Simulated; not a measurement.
# H₂Br (doublet): correlated methods under varied settings at distance H1–H2 along a hydrogen transfer = 0.926 Å

What do other methods and options give for H₂Br (doublet) at this geometry, and how long do they take?

Method: the settings change from run to run; program: unnamed code, Gaussian basis.

4 further runs of the same task are left out: 1 for a mislabelled method, 2 that didn't finish, 1 set aside as unsound or not needed.

**1. What is computed**

The geometry derives from fragments relaxed apart (PBE0/def2-TZVP) and kept rigid, so it is no stationary point. A hydrogen atom is moved between rigid fragments. No spin-orbit coupling is included. The filled d shell of Br may be among the frozen orbitals whatever the setting's name suggests; the logs give the count.

3 atoms, charge 0, spin multiplicity 2.

Atoms are counted from 1 here; the program's logs count them from 0.

Bond lengths: H2–Br3 1.665 Å.

As a file:

```
atom   x (Å)   y (Å)    z (Å)
  H1  0.0000  0.0000  -1.1723
  H2  0.0000  0.0000  -0.2463
 Br3  0.0000  0.0000   1.4187
```

**2. CASSCF(1,6)/6-31G**

in.yaml reads:

```yaml
crystal:
  periodic: [false, false, false]
  atoms:
    - {symbol: H, position_ang: [0.000000, 0.000000, -1.172333]}
    - {symbol: H, position_ang: [0.000000, 0.000000, -0.246333]}
    - {symbol: Br, position_ang: [0.000000, 0.000000, 1.418667]}
basis:
  gaussian: {orbitals: 6-31G}
magnetization: {spin_polarized: false, initial_magnetization: 1}
correlation: {active_space: {window: {electrons: 1, orbitals: 6}, states: [{multiplicity: 2, weights: [0.5, 1, 1]}]}}
accuracy: high
```

Run with:

```console
$ dft run in.yaml --threads 1 --pin off --events-out ev --progress --plain --max-ram 2393MiB
```

The program printed:

```text
Functional definition: HF
  name "HF"
  cite "Fock, Z. Phys. 61, 126 (1930) doi:10.1007/BF01340294"
  parent pbe
  exchange = exact_x
  correlation = 0
485 factors; integrals over basis functions are off by at most 4.3e-9 eV
mean field evaluation 1: about -70017.5274 eV, gradient 8.5e0 eV
mean field evaluation 2: about -70017.5314 eV, gradient 8.5e0 eV
mean field evaluation 4: about -70018.0043 eV, gradient 1.2e0 eV
mean field evaluation 8: about -70018.0268 eV, gradient 1.1e-1 eV
mean field evaluation 16: about -70016.9525 eV, gradient 4.8e-1 eV
mean field evaluation 32: about -70017.9217 eV, gradient 1.1e0 eV
mean field -70018.02744322 eV, -2573.1150486147 hartree, gradient 4.6e-8 eV, S^2 0.750000; 7 other end points of the search recorded, 0 dependent functions left out
reference -70018.02744322 eV, -2573.1150486147 hartree; 19, 18 occupied and 14, 15 virtual orbitals, 485 factors
state -70017.93713836 eV, -2573.1117299722 hartree
state -70007.81916426 eV, -2572.7399012822 hartree
state -70003.39797648 eV, -2572.5774256281 hartree
Total energy: -70008.07428396 eV, -2572.7492767586 hartree
```

Wall time 1.9 s (1 thread of Arm Neoverse N1, shared host).

From the report: 6 determinants; active occupations (of the averaged states) 0.40, 0.40, 0.20, 0.00, 0.00, 0.00.

**3. CCSD on UHF/def2-SVP**

in.yaml reads:

```yaml
crystal:
  periodic: [false, false, false]
  atoms:
    - {symbol: H, position_ang: [0.000000, 0.000000, -1.172333]}
    - {symbol: H, position_ang: [0.000000, 0.000000, -0.246333]}
    - {symbol: Br, position_ang: [0.000000, 0.000000, 1.418667]}
basis:
  gaussian: {orbitals: def2-SVP}
magnetization: {spin_polarized: true, initial_magnetization: 1}
correlation: {method: ccsd, electrons: outside_noble_gas}
scf: {omitted_lower_state_checks: [cluster_reference]}
output: {forces: true}
```

Launched as before.

The program printed (excerpt; [...] marks lines left out):

```text
Functional definition: HF
  name "HF"
  cite "Fock, Z. Phys. 61, 126 (1930) doi:10.1007/BF01340294"
  parent pbe
[...]
409 factors; integrals over basis functions are off by at most 1.4e-3 eV
[...]
mean field -70019.64721418 eV, -2573.1745740996 hartree, gradient 3.9e-6 eV, S^2 0.794633; 2 other end points of the search recorded, 0 dependent functions left out
14 core orbitals not correlated: weight in the atoms' cores, before any rotation towards them, 1.000 or more for the frozen orbitals, at most 0.000 for the correlated occupied ones
reference -70019.64721418 eV, -2573.1745740996 hartree; 5, 4 occupied and 23, 24 virtual orbitals, 409 factors
second order -3.66924337 eV of doubles, -0.00000000 eV of singles
cycle   1  -4.09553960 eV  change   -4.3e-1 eV  update   4.8e-2
[...]
cycle  11  -4.27664260 eV  change    2.1e-7 eV  update   4.9e-7
[...]
Total energy: -70023.92385678 eV, -2573.3317378165 hartree
Atom 0 at     0.000000     0.000000    -1.172333 Å, force    -0.000000     0.000000     1.115300 eV/Å
Atom 1 at     0.000000     0.000000    -0.246333 Å, force     0.000000     0.000000    -1.799577 eV/Å
Atom 2 at     0.000000     0.000000     1.418667 Å, force     0.000000    -0.000000     0.684276 eV/Å
Dipole moment:    -0.000000     0.000000    -0.208229 e Å
Checks for a lower state left out: cluster_reference
```

Run time: 2 s. Hardware: 1 thread of Arm Neoverse N1, shared host.

From the report: ⟨S²⟩ of the determinant 0.795 (pure doublet: 0.75); correlation -4.2766 eV; T1 0.014; largest double amplitude 0.08.

**4. CCSDT on ROHF/6-31G**

in.yaml reads:

```yaml
crystal:
  periodic: [false, false, false]
  atoms:
    - {symbol: H, position_ang: [0.000000, 0.000000, -1.172333]}
    - {symbol: H, position_ang: [0.000000, 0.000000, -0.246333]}
    - {symbol: Br, position_ang: [0.000000, 0.000000, 1.418667]}
basis:
  gaussian: {orbitals: 6-31G}
magnetization: {spin_polarized: false, initial_magnetization: 1}
correlation: {method: ccsdt, electrons: outside_noble_gas}
output: {forces: true}
```

Same command.

The program printed (excerpt; [...] marks lines left out):

```text
Functional definition: HF
  name "HF"
  cite "Fock, Z. Phys. 61, 126 (1930) doi:10.1007/BF01340294"
  parent pbe
[...]
495 factors; integrals over basis functions are off by at most 6.7e-8 eV
[...]
mean field -70018.02744320 eV, -2573.1150486139 hartree, gradient 2.6e-6 eV, S^2 0.750000; 7 other end points of the search recorded, 0 dependent functions left out
[...]
determinant -70018.02744320 eV, -2573.1150486139 hartree, with singles and doubles -70019.93996797 eV, -2573.1853326030 hartree
determinant -70016.95366091 eV, -2573.0755878426 hartree, with singles and doubles -70018.53774175 eV, -2573.1338017397 hartree
14 core orbitals not correlated: weight in the atoms' cores, before any rotation towards them, 1.000 or more for the frozen orbitals, at most 0.000 for the correlated occupied ones
reference -70018.02744320 eV, -2573.1150486139 hartree; 5, 4 occupied and 14, 15 virtual orbitals, 495 factors
second order -1.40633416 eV of doubles, -0.11054107 eV of singles
cycle   1  -1.79056723 eV  change   -2.7e-1 eV  update   4.6e-2
[...]
cycle  12  -1.95298778 eV  change    4.9e-8 eV  update   2.8e-7
[...]
Total energy: -70019.98043098 eV, -2573.1868195911 hartree
Atom 0 at     0.000000     0.000000    -1.172333 Å, force    -0.000000    -0.000000     1.259909 eV/Å
Atom 1 at     0.000000     0.000000    -0.246333 Å, force    -0.000000     0.000000    -2.723770 eV/Å
Atom 2 at     0.000000     0.000000     1.418667 Å, force     0.000000     0.000000     1.463861 eV/Å
Dipole moment:     0.000000     0.000000    -0.243479 e Å
```

It took 7.5 s on 1 thread of Arm Neoverse N1, shared host.

From the report: correlation -1.9530 eV; T1 0.024; largest double amplitude 0.10.

**5. CCSD(T)/cc-pVTZ**

in.yaml reads:

```yaml
crystal:
  periodic: [false, false, false]
  atoms:
    - {symbol: H, position_ang: [0.000000, 0.000000, -1.172333]}
    - {symbol: H, position_ang: [0.000000, 0.000000, -0.246333]}
    - {symbol: Br, position_ang: [0.000000, 0.000000, 1.418667]}
basis:
  gaussian: {orbitals: cc-pVTZ}
magnetization: {spin_polarized: true, initial_magnetization: 1}
hamiltonian: {xc: {name: PBE0}}
correlation: {method: ccsd_t, electrons: outside_noble_gas}
output: {forces: true}
```

Launched as before.

The program printed (excerpt; [...] marks lines left out):

```text
Functional definition: PBE0
  name "PBE0"
  cite "Adamo & Barone, J. Chem. Phys. 110, 6158 (1999) doi:10.1063/1.478522"
  cite "Perdew, Burke & Ernzerhof, Phys. Rev. Lett. 77, 3865 (1996) doi:10.1103/PhysRevLett.77.3865"
  parent pbe
[...]
428 factors; integrals over basis functions are off by at most 1.2e-3 eV
[...]
mean field -70069.76455475 eV, -2575.0163523949 hartree, gradient 5.9e-6 eV, S^2 0.760945; 2 other end points of the search recorded, 0 dependent functions left out
14 core orbitals not correlated: weight in the atoms' cores, before any rotation towards them, 1.000 or more for the frozen orbitals, at most 0.000 for the correlated occupied ones
reference -70029.30504434 eV, -2573.5294928118 hartree; 5, 4 occupied and 52, 53 virtual orbitals, 428 factors
second order -5.07335844 eV of doubles, -0.10819067 eV of singles
cycle   1  -5.58076882 eV  change   -4.0e-1 eV  update   4.5e-2
[...]
cycle  12  -5.75030972 eV  change    2.1e-7 eV  update   3.7e-7
perturbative correction -0.18981189 eV, -0.0069754581 hartree
[...]
Total energy: -70035.24516595 eV, -2573.7477882544 hartree
Atom 0 at     0.000000     0.000000    -1.172333 Å, force     0.000000     0.000000     1.209297 eV/Å
Atom 1 at     0.000000     0.000000    -0.246333 Å, force    -0.000000    -0.000000    -1.803431 eV/Å
Atom 2 at     0.000000     0.000000     1.418667 Å, force     0.000000     0.000000     0.594134 eV/Å
Dipole moment:     0.000000     0.000000    -0.207941 e Å
```

Wall time 16 s (1 thread of Arm Neoverse N1, shared host); peak memory 0.25 GiB.

From the report: ⟨S²⟩ of the determinant 0.761 (pure doublet: 0.75); correlation -5.9401 eV; T1 0.010; largest double amplitude 0.07. The orbitals are Kohn-Sham ones, so correlation energy and T1 don't compare with those on Hartree-Fock orbitals.

**6. MP2 on ROHF/cc-pVDZ**

in.yaml reads:

```yaml
crystal:
  periodic: [false, false, false]
  atoms:
    - {symbol: H, position_ang: [0.000000, 0.000000, -1.172333]}
    - {symbol: H, position_ang: [0.000000, 0.000000, -0.246333]}
    - {symbol: Br, position_ang: [0.000000, 0.000000, 1.418667]}
basis:
  gaussian: {orbitals: cc-pVDZ}
magnetization: {spin_polarized: false, initial_magnetization: 1}
correlation: {method: mp2, electrons: valence}
accuracy: high
scf: {lower_state_search: full}
```

Launched as before.

The program printed (excerpt; [...] marks lines left out):

```text
Functional definition: HF
  name "HF"
  cite "Fock, Z. Phys. 61, 126 (1930) doi:10.1007/BF01340294"
  parent pbe
[...]
642 factors; integrals over basis functions are off by at most 4.9e-9 eV
[...]
mean field -70027.13771255 eV, -2573.4498448374 hartree, gradient 3.6e-8 eV, S^2 0.750000; 10 other end points of the search recorded, 0 dependent functions left out
9 core orbitals not correlated: weight in the atoms' cores, before any rotation towards them, 1.000 or more for the frozen orbitals, at most 0.000 for the correlated occupied ones
reference -70027.13771255 eV, -2573.4498448374 hartree; 10, 9 occupied and 18, 19 virtual orbitals, 642 factors
second order -4.10332944 eV of doubles, -0.13779921 eV of singles
Total energy: -70031.37884120 eV, -2573.6057034407 hartree
```

Run time: 2.5 s. Hardware: 1 thread of Arm Neoverse N1, shared host.

**7. CCSD(T) on ROHF/pcseg-2**

in.yaml, as its differences from that of step 6:

```diff
@@ -7,6 +7,4 @@
 basis:
-  gaussian: {orbitals: cc-pVDZ}
+  gaussian: {orbitals: pcseg-2}
 magnetization: {spin_polarized: false, initial_magnetization: 1}
-correlation: {method: mp2, electrons: valence}
-accuracy: high
-scf: {lower_state_search: full}
+correlation: {method: ccsd_t, electrons: outside_noble_gas, diis_vectors: 4}
```

Launched as before.

The program printed (excerpt; [...] marks lines left out):

```text
Functional definition: HF
  name "HF"
  cite "Fock, Z. Phys. 61, 126 (1930) doi:10.1007/BF01340294"
  parent pbe
[...]
431 factors; integrals over basis functions are off by at most 1.2e-3 eV
[...]
mean field -70028.52659275 eV, -2573.5008852433 hartree, gradient 1.8e-6 eV, S^2 0.750000; 6 other end points of the search recorded, 0 dependent functions left out
determinant -70028.52659275 eV, -2573.5008852433 hartree, with singles and doubles -70034.46296183 eV, -2573.7190427833 hartree
determinant -70027.43365289 eV, -2573.4607204443 hartree, with singles and doubles -70033.13187030 eV, -2573.6701260717 hartree
14 core orbitals not correlated: weight in the atoms' cores, before any rotation towards them, 1.000 or more for the frozen orbitals, at most 0.000 for the correlated occupied ones
reference -70028.52659275 eV, -2573.5008852433 hartree; 5, 4 occupied and 52, 53 virtual orbitals, 431 factors
second order -5.09314488 eV of doubles, -0.14725435 eV of singles
cycle   1  -5.87550388 eV  change   -1.7e-1 eV  update   1.2e-2
[...]
cycle   8  -5.88366011 eV  change   -3.2e-6 eV  update   5.5e-6
perturbative correction -0.18758177 eV, -0.0068935030 hartree
Total energy: -70034.59783463 eV, -2573.7239992672 hartree
```

Wall time 7 s (1 thread of Arm Neoverse N1, shared host).

From the report: correlation -6.0712 eV; T1 0.022; largest double amplitude 0.07.

**8. CCSDT(Q) on ROHF/cc-pVDZ**

in.yaml, as its differences from that of step 7:

```diff
@@ -7,4 +7,5 @@
 basis:
-  gaussian: {orbitals: pcseg-2}
+  gaussian: {orbitals: cc-pVDZ, fitting: {mean_field: def2-universal-jkfit}}
 magnetization: {spin_polarized: false, initial_magnetization: 1}
-correlation: {method: ccsd_t, electrons: outside_noble_gas, diis_vectors: 4}
+correlation: {method: ccsdt_q, electrons: valence, diis_vectors: 4}
+scf: {omitted_lower_state_checks: [cluster_reference]}
```

Launched as before.

The program printed (excerpt; [...] marks lines left out):

```text
Functional definition: HF
  name "HF"
  cite "Fock, Z. Phys. 61, 126 (1930) doi:10.1007/BF01340294"
  parent pbe
[...]
302 factors; integrals over basis functions are off by at most 3.5e-1 eV
[...]
mean field -70027.13680928 eV, -2573.4498116430 hartree, gradient 2.4e-6 eV, S^2 0.750000; 7 other end points of the search recorded, 0 dependent functions left out
9 core orbitals not correlated: weight in the atoms' cores, before any rotation towards them, 1.000 or more for the frozen orbitals, at most 0.000 for the correlated occupied ones
reference -70027.13680928 eV, -2573.4498116430 hartree; 10, 9 occupied and 18, 19 virtual orbitals, 302 factors
second order -4.09796678 eV of doubles, -0.13778481 eV of singles
cycle   1  -4.60637558 eV  change   -3.6e-1 eV  update   4.9e-2
[...]
cycle  13  -4.83010629 eV  change    1.1e-6 eV  update   1.2e-6
perturbative correction -0.00588221 eV, -0.0002161672 hartree
Total energy: -70031.97279779 eV, -2573.6275309425 hartree
Checks for a lower state left out: cluster_reference
```

It took 34 s on 1 thread of Arm Neoverse N1, shared host; peak memory 0.56 GiB.

From the report: correlation -4.8360 eV; T1 0.015; largest double amplitude 0.08.

**9. All runs side by side**

Where basis and cores are those of an earlier UCCSDT(Q)/cc-pVTZ run (-70035.3923 eV), and the state is the same kind, the miss against it is given.

```
                                     level         correlated  functions  energy (eV)  from UCCSDT(Q) (meV)   time
CASSCF(1,6)/6-31G (mean of several states)                            33  -70008.0743                        1.9 s
                      CCSD on UHF/def2-SVP  outside noble gas         42  -70023.9239                          2 s
                       CCSDT on ROHF/6-31G  outside noble gas         33  -70019.9804                        7.5 s
        CCSD(T)/cc-pVTZ (on PBE0 orbitals)  outside noble gas         71  -70035.2452                 147.2   16 s
                       MP2 on ROHF/cc-pVDZ            valence         37  -70031.3788                        2.5 s
                   CCSD(T) on ROHF/pcseg-2  outside noble gas         71  -70034.5978                          7 s
                  CCSDT(Q) on ROHF/cc-pVDZ            valence         37  -70031.9728                         34 s
```

**10. Summary of results**

```
quantity                                              value
    runs                                                  7
quickest  CASSCF(1,6)/6-31G (mean of several states), 1.9 s
 slowest                     CCSDT(Q) on ROHF/cc-pVDZ, 34 s
```

Total energies in different bases, with other cores or another treatment of relativity can't be set against each other. CCSDT(Q) on ROHF/cc-pVDZ took 18 times as long as CASSCF(1,6)/6-31G (mean of several states); the jobs differ in more than the method. Cores frozen from Kohn-Sham orbitals shift the total energy.
